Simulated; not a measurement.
# CH6B2S: one molecule under many settings

How do the results and run time of CH6B2S respond when the settings are drawn wide?

Program: an electronic-structure code, Gaussian basis. Level of theory: the settings change from run to run. These are calculated values, not measurements.

## (1) The molecule

The geometry comes from an earlier relaxation with PBE0-D4 in a triple-zeta def2 set; it is a stationary point, not always the lowest conformer.

SMILES `BCBS`, 10 atoms, charge 0, spin multiplicity 1.

Atoms are counted from 1 here; the program's logs count them from 0.

Bond lengths: B1–C2 1.551 Å, B1–H5 1.197 Å, B1–H6 1.197 Å, C2–B3 1.565 Å, C2–H7 1.098 Å, C2–H8 1.091 Å, B3–S4 1.778 Å, B3–H9 1.195 Å, S4–H10 1.346 Å. Angles: C2–B1–H5 120.9°, C2–B1–H6 120.3°, H5–B1–H6 118.7°, B1–C2–B3 104.4°, B1–C2–H7 108.7°, B1–C2–H8 113.8°, B3–C2–H7 105.3°, B3–C2–H8 112.7°, H7–C2–H8 111.5°, C2–B3–S4 124.7°, C2–B3–H9 121.6°, S4–B3–H9 113.6°, B3–S4–H10 98.9°.

As a file:

```csv
atom,x (Å),y (Å),z (Å)
B1,-0.7691,1.2483,-0.1130
C2,-0.3681,-0.0334,0.6624
B3,1.0190,-0.4349,0.0588
S4,1.2672,-1.7284,-1.1357
H5,-1.6147,1.2159,-0.9598
H6,-0.2012,2.2815,0.0943
H7,-0.1615,0.2378,1.7060
H8,-1.1043,-0.8356,0.5963
H9,2.0197,0.1530,0.3426
H10,-0.0038,-2.1553,-1.2489
```

## (2) wB97X/x2c-TZVPPall

This run has unrestricted orbitals, coordinates scaled by 0.92, the search for lower states set to light.

Input file in.yaml:

```yaml
crystal:
  periodic: [false, false, false]
  atoms:
    - {symbol: B, position_ang: [-0.707612, 1.148415, -0.103960]}
    - {symbol: C, position_ang: [-0.338631, -0.030691, 0.609387]}
    - {symbol: B, position_ang: [0.937457, -0.400150, 0.054078]}
    - {symbol: S, position_ang: [1.165817, -1.590154, -1.044865]}
    - {symbol: H, position_ang: [-1.485503, 1.118635, -0.882991]}
    - {symbol: H, position_ang: [-0.185104, 2.098942, 0.086752]}
    - {symbol: H, position_ang: [-0.148583, 0.218784, 1.569552]}
    - {symbol: H, position_ang: [-1.015932, -0.768751, 0.548639]}
    - {symbol: H, position_ang: [1.858110, 0.140786, 0.315172]}
    - {symbol: H, position_ang: [-0.003474, -1.982917, -1.149005]}
basis:
  gaussian: {orbitals: x2c-TZVPPall}
magnetization: {spin_polarized: true, initial_magnetization: 0}
hamiltonian: {xc: {name: wB97X}}
scf: {lower_state_search: light}
```

Run with:

```console
$ dft run in.yaml --threads 2 --pin off --events-out ev --progress --plain --max-ram 4352MiB
```

The log of the run:

```text
Functional definition: wB97X
  name "wB97X"
  cite "Chai & Head-Gordon, J. Chem. Phys. 128, 084106 (2008) doi:10.1063/1.2834918"
  cite "Becke, J. Chem. Phys. 107, 8554 (1997) doi:10.1063/1.475007"
  parameter omega = 0.3/bohr
  parameter cx = 0.157706
  parameter cx1 = 0.726479
  parameter cx2 = 1.04760
  parameter cx3 = -5.70635
  parameter cx4 = 13.2794
  parameter css1 = -4.33879
  parameter css2 = 18.2308
  parameter css3 = -31.7430
  parameter css4 = 17.2901
  parameter cos1 = 2.37031
  parameter cos2 = -11.3995
  parameter cos3 = 6.58405
  parameter cos4 = -3.78132
  # The coefficients of nought are those of the uniform gas.
  exchange = spin_sum(e_x_unif_sr(omega)*poly(b97_u_x, 1 - cx, cx1, cx2, cx3, cx4)) + cx*exact_x_sr(omega)
      + exact_x_lr(omega)
  correlation = spin_sum(e_c_pw_same_spin*poly(b97_u_same, 1, css1, css2, css3, css4))
      + integral(e_c_pw_opposite_spin*poly(b97_u_opposite, 1, cos1, cos2, cos3, cos4))
1178 factors; their error is unknown
301 factors; integrals over basis functions are off by at most 8.9e-6 eV
mean field evaluation 1: about -13347.6817 eV, gradient 3.2e1 eV
mean field evaluation 2: about -13349.9563 eV, gradient 2.3e1 eV
mean field evaluation 4: about -13352.4259 eV, gradient 9.1e-1 eV
mean field evaluation 8: about -13352.4307 eV, gradient 2.3e-1 eV
mean field evaluation 16: about -13352.4309 eV, gradient 9.6e-5 eV
mean field -13352.43089611 eV, -490.6927848293 hartree, gradient 2.8e-5 eV, S^2 0.000000; 0 other end points of the search recorded, 0 dependent functions left out
reference -13352.43086017 eV, -490.6927835086 hartree; 19, 19 occupied and 200, 200 virtual orbitals, 1178 factors
Total energy: -13352.43086017 eV, -490.6927835086 hartree
Relativity: scalar
```

It took 35 s on 2 threads of Intel Xeon at 2.50GHz, shared host; peak memory 0.81 GiB.

⟨S²⟩ 0.000.

## (3) PBE0/def2-TZVPD

This run has multiplicity 3, restricted open-shell orbitals, D3(BJ) with three-body dispersion.

Input file in.yaml:

```yaml
crystal:
  periodic: [false, false, false]
  atoms:
    - {symbol: B, position_ang: [-0.769144, 1.248277, -0.113000]}
    - {symbol: C, position_ang: [-0.368077, -0.033360, 0.662377]}
    - {symbol: B, position_ang: [1.018975, -0.434946, 0.058780]}
    - {symbol: S, position_ang: [1.267192, -1.728429, -1.135723]}
    - {symbol: H, position_ang: [-1.614677, 1.215907, -0.959773]}
    - {symbol: H, position_ang: [-0.201200, 2.281459, 0.094296]}
    - {symbol: H, position_ang: [-0.161504, 0.237809, 1.706035]}
    - {symbol: H, position_ang: [-1.104274, -0.835599, 0.596347]}
    - {symbol: H, position_ang: [2.019685, 0.153028, 0.342578]}
    - {symbol: H, position_ang: [-0.003776, -2.155345, -1.248919]}
basis:
  gaussian: {orbitals: def2-TZVPD}
magnetization: {spin_polarized: false, initial_magnetization: 2}
hamiltonian: {xc: {name: PBE0}, dispersion: d3bjatm}
output: {forces: true}
```

The command is unchanged.

The log of the run:

```text
Functional definition: PBE0
  name "PBE0"
  cite "Adamo & Barone, J. Chem. Phys. 110, 6158 (1999) doi:10.1063/1.478522"
  cite "Perdew, Burke & Ernzerhof, Phys. Rev. Lett. 77, 3865 (1996) doi:10.1103/PhysRevLett.77.3865"
  parent pbe
  parameter a = 0.25
  parameter kappa = 0.804
  parameter beta = 0.06672455060314922
  exchange = (1 - a)*pbe_x(kappa = kappa, mu = beta*pi^2/3) + a*exact_x
  correlation = pbe_c(beta = beta)
1125 factors; their error is unknown
mean field evaluation 1: about -13301.0322 eV, gradient 5.9e1 eV
mean field evaluation 2: about -13233.4699 eV, gradient 1.3e2 eV
mean field evaluation 4: about -13305.4797 eV, gradient 3.5e1 eV
mean field evaluation 8: about -13312.2702 eV, gradient 1.6e0 eV
mean field evaluation 16: about -13312.3058 eV, gradient 2.3e-1 eV
mean field evaluation 32: about -13301.0438 eV, gradient 6.0e1 eV
mean field evaluation 64: about -13312.2756 eV, gradient 9.5e-1 eV
mean field evaluation 96: about -13308.3989 eV, gradient 4.6e0 eV
mean field -13312.32133253 eV, -489.2187855552 hartree, gradient 1.6e-5 eV, S^2 2.000000; 9 other end points of the search recorded, 0 dependent functions left out
the calculation of the forces begins
reference -13312.32138183 eV, -489.2187873667 hartree; 20, 18 occupied and 191, 193 virtual orbitals, 1125 factors
Total energy: -13312.49593178 eV, -489.2252019590 hartree
Atom 0 at    -0.769144     1.248277    -0.113000 Å, force     1.045385     1.391867    -1.479937 eV/Å
Atom 1 at    -0.368077    -0.033360     0.662377 Å, force     0.107441    -2.361639     2.098158 eV/Å
Atom 2 at     1.018975    -0.434946     0.058780 Å, force    -0.157900     2.890413    -0.012351 eV/Å
Atom 3 at     1.267192    -1.728429    -1.135723 Å, force     0.040037    -1.517706    -0.726165 eV/Å
Atom 4 at    -1.614677     1.215907    -0.959773 Å, force    -0.171233    -0.458603    -0.060886 eV/Å
Atom 5 at    -0.201200     2.281459     0.094296 Å, force     0.006031    -0.092232     0.294428 eV/Å
Atom 6 at    -0.161504     0.237809     1.706035 Å, force    -0.513291     0.062199     0.100010 eV/Å
Atom 7 at    -1.104274    -0.835599     0.596347 Å, force    -0.202829     0.039710     0.173180 eV/Å
Atom 8 at     2.019685     0.153028     0.342578 Å, force    -0.007228    -0.028402    -0.009605 eV/Å
Atom 9 at    -0.003776    -2.155345    -1.248919 Å, force    -0.146414     0.074393    -0.376831 eV/Å
Dipole moment:     0.003072    -0.686251    -0.128202 e Å
```

Wall time 82 s (2 threads of Intel Xeon at 2.50GHz, shared host); peak memory 0.81 GiB.

Largest force 3.161 eV/Å, dipole 3.35 D.

## (4) r2SCANh/def2-TZVP

This run has finite nuclei.

Edit in.yaml of step 3 so:

```diff
@@ -14,5 +14,4 @@
 basis:
-  gaussian: {orbitals: def2-TZVPD}
-magnetization: {spin_polarized: false, initial_magnetization: 2}
-hamiltonian: {xc: {name: PBE0}, dispersion: d3bjatm}
+  gaussian: {orbitals: def2-TZVP, nuclear_model: gaussian}
+hamiltonian: {xc: {name: r2SCANh}}
 output: {forces: true}
```

Same command.

The log of the run:

```text
Functional definition: r2SCANh
  name "r2SCANh"
  cite "Bursch, Neugebauer, Ehlert & Grimme, J. Chem. Phys. 156, 134105 (2022) doi:10.1063/5.0086040"
  cite "Furness, Kaplan, Ning, Perdew & Sun, J. Phys. Chem. Lett. 11, 8208 (2020) doi:10.1021/acs.jpclett.0c02405"
  cite "Furness, Kaplan, Ning, Perdew & Sun, J. Phys. Chem. Lett. 11, 9248 (2020) doi:10.1021/acs.jpclett.0c03077"
  parent r2scan
  parameter a = 0.1
  parameter k0 = 0.174
  parameter k1 = 0.065
  parameter a1 = 4.9479
  exchange = (1 - a)*r2scan_x(k0 = k0, k1 = k1, a1 = a1) + a*exact_x
  correlation = r2scan_c
1043 factors; their error is unknown
mean field evaluation 1: about -13313.7269 eV, gradient 5.6e1 eV
mean field evaluation 2: about -13305.3979 eV, gradient 7.4e1 eV
mean field evaluation 4: about -13321.5838 eV, gradient 4.9e0 eV
mean field evaluation 8: about -13321.6473 eV, gradient 5.0e-2 eV
mean field evaluation 16: about -13321.6378 eV, gradient 1.8e-4 eV
mean field -13321.63780538 eV, -489.5611596174 hartree, gradient 1.9e-5 eV, S^2 0.000000; 0 other end points of the search recorded, 0 dependent functions left out
the calculation of the forces begins
reference -13321.63781776 eV, -489.5611600721 hartree; 19, 19 occupied and 147, 147 virtual orbitals, 1043 factors
Total energy: -13321.63781776 eV, -489.5611600721 hartree
Atom 0 at    -0.769144     1.248277    -0.113000 Å, force    -0.011755     0.044639    -0.021442 eV/Å
Atom 1 at    -0.368077    -0.033360     0.662377 Å, force    -0.020121    -0.012424     0.034408 eV/Å
Atom 2 at     1.018975    -0.434946     0.058780 Å, force     0.029463     0.056453     0.046072 eV/Å
Atom 3 at     1.267192    -1.728429    -1.135723 Å, force    -0.026691    -0.047276    -0.036413 eV/Å
Atom 4 at    -1.614677     1.215907    -0.959773 Å, force     0.038060    -0.003309     0.035779 eV/Å
Atom 5 at    -0.201200     2.281459     0.094296 Å, force    -0.021312    -0.050420    -0.007704 eV/Å
Atom 6 at    -0.161504     0.237809     1.706035 Å, force    -0.010683    -0.012966    -0.046718 eV/Å
Atom 7 at    -1.104274    -0.835599     0.596347 Å, force     0.037473     0.034395     0.004510 eV/Å
Atom 8 at     2.019685     0.153028     0.342578 Å, force    -0.048175    -0.021977    -0.011873 eV/Å
Atom 9 at    -0.003776    -2.155345    -1.248919 Å, force     0.033742     0.012885     0.003382 eV/Å
Dipole moment:    -0.207888    -0.122506     0.135502 e Å
```

It took 13 s on 2 threads of Intel Xeon at 2.50GHz, shared host; peak memory 0.36 GiB.

Largest force 0.079 eV/Å, dipole 1.33 D.

## (5) PBE0/6-31G

Options: charge +1, multiplicity 2, density fitting with cc-pVTZ-jkfit, D3(BJ) with three-body dispersion, high accuracy, the search for lower states set to full.

Edit in.yaml of step 4 so:

```diff
@@ -14,4 +14,8 @@
 basis:
-  gaussian: {orbitals: def2-TZVP, nuclear_model: gaussian}
-hamiltonian: {xc: {name: r2SCANh}}
+  gaussian: {orbitals: 6-31G, fitting: {mean_field: cc-pVTZ-jkfit}}
+total_charge: 1
+magnetization: {spin_polarized: true, initial_magnetization: 1}
+hamiltonian: {xc: {name: PBE0}, dispersion: d3bjatm}
+accuracy: high
+scf: {lower_state_search: full}
 output: {forces: true}
```

Launched as before.

The log of the run:

```text
Functional definition: PBE0
  name "PBE0"
  cite "Adamo & Barone, J. Chem. Phys. 110, 6158 (1999) doi:10.1063/1.478522"
  cite "Perdew, Burke & Ernzerhof, Phys. Rev. Lett. 77, 3865 (1996) doi:10.1103/PhysRevLett.77.3865"
  parent pbe
  parameter a = 0.25
  parameter kappa = 0.804
  parameter beta = 0.06672455060314922
  exchange = (1 - a)*pbe_x(kappa = kappa, mu = beta*pi^2/3) + a*exact_x
  correlation = pbe_c(beta = beta)
538 factors; integrals over basis functions are off by at most 3.3e-3 eV
mean field evaluation 1: about -13296.0448 eV, gradient 3.7e1 eV
mean field evaluation 2: about -13296.0451 eV, gradient 3.7e1 eV
mean field evaluation 4: about -13302.2564 eV, gradient 1.2e1 eV
mean field evaluation 8: about -13303.4172 eV, gradient 2.9e-1 eV
mean field evaluation 16: about -13303.4198 eV, gradient 7.7e-4 eV
mean field evaluation 32: about -13303.4198 eV, gradient 1.4e-7 eV
mean field evaluation 64: about -13301.8634 eV, gradient 5.1e0 eV
mean field evaluation 96: about -13303.4198 eV, gradient 3.6e-3 eV
mean field evaluation 128: about -13303.4185 eV, gradient 6.9e-2 eV
mean field evaluation 160: about -13303.4118 eV, gradient 6.1e-1 eV
mean field -13303.41981603 eV, -488.8916608572 hartree, gradient 4.4e-8 eV, S^2 0.760015; 12 other end points of the search recorded, 0 dependent functions left out
the calculation of the forces begins
reference -13303.41981817 eV, -488.8916609358 hartree; 19, 18 occupied and 33, 34 virtual orbitals, 538 factors
Total energy: -13303.59436812 eV, -488.8980755282 hartree
Atom 0 at    -0.769144     1.248277    -0.113000 Å, force     0.136550     2.068039    -0.400149 eV/Å
Atom 1 at    -0.368077    -0.033360     0.662377 Å, force     0.983533    -2.604033    -0.030068 eV/Å
Atom 2 at     1.018975    -0.434946     0.058780 Å, force    -0.302967     2.870468     1.988859 eV/Å
Atom 3 at     1.267192    -1.728429    -1.135723 Å, force     0.986342    -1.840152    -1.199188 eV/Å
Atom 4 at    -1.614677     1.215907    -0.959773 Å, force    -0.186017    -0.399762     0.079194 eV/Å
Atom 5 at    -0.201200     2.281459     0.094296 Å, force    -0.035647    -0.211736     0.020683 eV/Å
Atom 6 at    -0.161504     0.237809     1.706035 Å, force    -0.207033     0.497067     0.177500 eV/Å
Atom 7 at    -1.104274    -0.835599     0.596347 Å, force    -0.264877     0.028857     0.050768 eV/Å
Atom 8 at     2.019685     0.153028     0.342578 Å, force    -0.195858    -0.083624    -0.185422 eV/Å
Atom 9 at    -0.003776    -2.155345    -1.248919 Å, force    -0.914024    -0.325124    -0.502178 eV/Å
Dipole moment:    -0.211103    -0.210484    -0.018919 e Å
```

It took 34 s on 2 threads of Intel Xeon at 2.50GHz, shared host.

Largest force 3.505 eV/Å, ⟨S²⟩ 0.760.

## (6) PBEsol/6-31++G**

Set apart from the defaults: coordinates scaled by 1.25, D4 dispersion.

Input file in.yaml:

```yaml
crystal:
  periodic: [false, false, false]
  atoms:
    - {symbol: B, position_ang: [-0.961430, 1.560346, -0.141250]}
    - {symbol: C, position_ang: [-0.460096, -0.041700, 0.827972]}
    - {symbol: B, position_ang: [1.273719, -0.543682, 0.073475]}
    - {symbol: S, position_ang: [1.583990, -2.160536, -1.419654]}
    - {symbol: H, position_ang: [-2.018347, 1.519884, -1.199716]}
    - {symbol: H, position_ang: [-0.251500, 2.851823, 0.117870]}
    - {symbol: H, position_ang: [-0.201880, 0.297261, 2.132544]}
    - {symbol: H, position_ang: [-1.380343, -1.044499, 0.745434]}
    - {symbol: H, position_ang: [2.524606, 0.191285, 0.428222]}
    - {symbol: H, position_ang: [-0.004720, -2.694181, -1.561148]}
basis:
  gaussian: {orbitals: "6-31++G**"}
hamiltonian: {xc: {name: PBEsol}, dispersion: d4}
output: {forces: true}
```

The command is unchanged.

The log of the run:

```text
Functional definition: PBEsol
  name "PBEsol"
  cite "Perdew et al., Phys. Rev. Lett. 100, 136406 (2008) doi:10.1103/PhysRevLett.100.136406"
  cite "Perdew, Burke & Ernzerhof, Phys. Rev. Lett. 77, 3865 (1996) doi:10.1103/PhysRevLett.77.3865"
  parent pbesol
  exchange = pbesol_x
  correlation = pbesol_c
1163 factors; their error is unknown
mean field evaluation 1: about -13269.8039 eV, gradient 5.1e1 eV
mean field evaluation 2: about -13243.0718 eV, gradient 9.0e1 eV
mean field evaluation 4: about -13275.8430 eV, gradient 1.8e1 eV
mean field evaluation 8: about -13277.0725 eV, gradient 1.5e-1 eV
mean field evaluation 16: about -13276.9715 eV, gradient 1.1e-3 eV
mean field -13276.97149700 eV, -487.9197030604 hartree, gradient 2.6e-5 eV, S^2 0.000000; 0 other end points of the search recorded, 0 dependent functions left out
the calculation of the forces begins
reference -13276.97159893 eV, -487.9197068061 hartree; 19, 19 occupied and 97, 97 virtual orbitals, 1163 factors
Total energy: -13277.04939248 eV, -487.9225656662 hartree
Atom 0 at    -0.961430     1.560346    -0.141250 Å, force     0.221801    -0.453010     0.123459 eV/Å
Atom 1 at    -0.460096    -0.041700     0.827972 Å, force     0.424502     0.217754     0.025088 eV/Å
Atom 2 at     1.273719    -0.543682     0.073475 Å, force    -0.290799     0.081718    -0.014398 eV/Å
Atom 3 at     1.583990    -2.160536    -1.419654 Å, force    -3.801904     1.509934     2.113894 eV/Å
Atom 4 at    -2.018347     1.519884    -1.199716 Å, force     2.352014     0.005600     2.395412 eV/Å
Atom 5 at    -0.251500     2.851823     0.117870 Å, force    -1.540913    -2.943839    -0.508949 eV/Å
Atom 6 at    -0.201880     0.297261     2.132544 Å, force    -0.773248    -1.058338    -3.924886 eV/Å
Atom 7 at    -1.380343    -1.044499     0.745434 Å, force     2.874899     3.113639     0.240096 eV/Å
Atom 8 at     2.524606     0.191285     0.428222 Å, force    -2.812691    -1.733098    -0.868941 eV/Å
Atom 9 at    -0.004720    -2.694181    -1.561148 Å, force     3.346339     1.259640     0.419224 eV/Å
Dipole moment:    -0.249558     0.045850     0.176942 e Å
```

It took 5.5 s on 2 threads of Intel Xeon at 2.50GHz, shared host.

Largest force 4.605 eV/Å, dipole 1.49 D.

## (7) B3LYP5/cc-pVTZ-DK

Input file in.yaml:

```yaml
crystal:
  periodic: [false, false, false]
  atoms:
    - {symbol: B, position_ang: [-0.769144, 1.248277, -0.113000]}
    - {symbol: C, position_ang: [-0.368077, -0.033360, 0.662377]}
    - {symbol: B, position_ang: [1.018975, -0.434946, 0.058780]}
    - {symbol: S, position_ang: [1.267192, -1.728429, -1.135723]}
    - {symbol: H, position_ang: [-1.614677, 1.215907, -0.959773]}
    - {symbol: H, position_ang: [-0.201200, 2.281459, 0.094296]}
    - {symbol: H, position_ang: [-0.161504, 0.237809, 1.706035]}
    - {symbol: H, position_ang: [-1.104274, -0.835599, 0.596347]}
    - {symbol: H, position_ang: [2.019685, 0.153028, 0.342578]}
    - {symbol: H, position_ang: [-0.003776, -2.155345, -1.248919]}
basis:
  gaussian: {orbitals: cc-pVTZ-DK}
hamiltonian: {xc: {name: B3LYP5}}
output: {forces: true}
```

Launched as before.

The log of the run:

```text
Functional definition: B3LYP5
  name "B3LYP5"
  cite "Stephens, Devlin, Chabalowski & Frisch, J. Phys. Chem. 98, 11623 (1994) doi:10.1021/j100096a001"
  cite "Becke, Phys. Rev. A 38, 3098 (1988) doi:10.1103/PhysRevA.38.3098"
  cite "Lee, Yang & Parr, Phys. Rev. B 37, 785 (1988) doi:10.1103/PhysRevB.37.785"
  cite "Vosko, Wilk & Nusair, Can. J. Phys. 58, 1200 (1980) doi:10.1139/p80-159"
  parameter a0 = 0.2
  parameter ax = 0.72
  parameter ac = 0.81
  exchange = (1 - a0 - ax)*slater_x + ax*b88_x + a0*exact_x
  correlation = (1 - ac)*vwn5_c + ac*lyp_c
1237 factors; their error is unknown
mean field evaluation 1: about -13344.4856 eV, gradient 5.5e1 eV
mean field evaluation 2: about -13337.6829 eV, gradient 7.0e1 eV
mean field evaluation 4: about -13351.8359 eV, gradient 4.5e0 eV
mean field evaluation 8: about -13351.8903 eV, gradient 3.3e-2 eV
mean field evaluation 16: about -13351.8803 eV, gradient 3.5e-5 eV
mean field -13351.88026352 eV, -490.6725494550 hartree, gradient 3.5e-5 eV, S^2 0.000000; 0 other end points of the search recorded, 0 dependent functions left out
the calculation of the forces begins
reference -13351.88052481 eV, -490.6725590571 hartree; 19, 19 occupied and 189, 189 virtual orbitals, 1237 factors
Total energy: -13351.88052481 eV, -490.6725590571 hartree
Relativity: scalar
Atom 0 at    -0.769144     1.248277    -0.113000 Å, force    -0.105527     0.183915    -0.073898 eV/Å
Atom 1 at    -0.368077    -0.033360     0.662377 Å, force    -0.023512     0.014978     0.080700 eV/Å
Atom 2 at     1.018975    -0.434946     0.058780 Å, force     0.187328     0.154137     0.151977 eV/Å
Atom 3 at     1.267192    -1.728429    -1.135723 Å, force     0.123697    -0.159815    -0.157471 eV/Å
Atom 4 at    -1.614677     1.215907    -0.959773 Å, force     0.086842     0.017993     0.080345 eV/Å
Atom 5 at    -0.201200     2.281459     0.094296 Å, force    -0.069640    -0.100081    -0.029854 eV/Å
Atom 6 at    -0.161504     0.237809     1.706035 Å, force    -0.041139    -0.031768    -0.023945 eV/Å
Atom 7 at    -1.104274    -0.835599     0.596347 Å, force     0.029454     0.041355     0.028501 eV/Å
Atom 8 at     2.019685     0.153028     0.342578 Å, force    -0.116628    -0.067988    -0.028875 eV/Å
Atom 9 at    -0.003776    -2.155345    -1.248919 Å, force    -0.070875    -0.052727    -0.027481 eV/Å
Dipole moment:    -0.190532    -0.122510     0.126348 e Å
```

Run time: 13 s. Hardware: 2 threads of Intel Xeon at 2.50GHz, shared host; peak memory 0.49 GiB.

Largest force 0.286 eV/Å, dipole 1.25 D.

## (8) HF/cc-pVDZ

Options: coordinates scaled by 1.25, density fitting with def2-universal-jkfit, the search for lower states set to full.

Input file in.yaml:

```yaml
crystal:
  periodic: [false, false, false]
  atoms:
    - {symbol: B, position_ang: [-0.961430, 1.560346, -0.141250]}
    - {symbol: C, position_ang: [-0.460096, -0.041700, 0.827972]}
    - {symbol: B, position_ang: [1.273719, -0.543682, 0.073475]}
    - {symbol: S, position_ang: [1.583990, -2.160536, -1.419654]}
    - {symbol: H, position_ang: [-2.018347, 1.519884, -1.199716]}
    - {symbol: H, position_ang: [-0.251500, 2.851823, 0.117870]}
    - {symbol: H, position_ang: [-0.201880, 0.297261, 2.132544]}
    - {symbol: H, position_ang: [-1.380343, -1.044499, 0.745434]}
    - {symbol: H, position_ang: [2.524606, 0.191285, 0.428222]}
    - {symbol: H, position_ang: [-0.004720, -2.694181, -1.561148]}
basis:
  gaussian: {orbitals: cc-pVDZ, fitting: {mean_field: def2-universal-jkfit}}
hamiltonian: {xc: {name: HF}}
scf: {lower_state_search: full}
```

Same command.

The log of the run:

```text
Functional definition: HF
  name "HF"
  cite "Fock, Z. Phys. 61, 126 (1930) doi:10.1007/BF01340294"
  parent pbe
  exchange = exact_x
  correlation = 0
461 factors; integrals over basis functions are off by at most 4.8e-1 eV
mean field evaluation 1: about -13276.0878 eV, gradient 2.1e1 eV
mean field evaluation 2: about -13278.1117 eV, gradient 9.3e0 eV
mean field evaluation 4: about -13278.5214 eV, gradient 5.4e-1 eV
mean field -13278.52424204 eV, -487.9767653878 hartree, gradient 2.6e-5 eV, S^2 0.000000; 0 other end points of the search recorded, 0 dependent functions left out
reference -13278.52424204 eV, -487.9767653878 hartree; 19, 19 occupied and 71, 71 virtual orbitals, 461 factors
Total energy: -13278.52424204 eV, -487.9767653878 hartree
```

It took 0.92 s on 2 threads of Intel Xeon at 2.50GHz, shared host.

(Continued in part 2 of 2.)
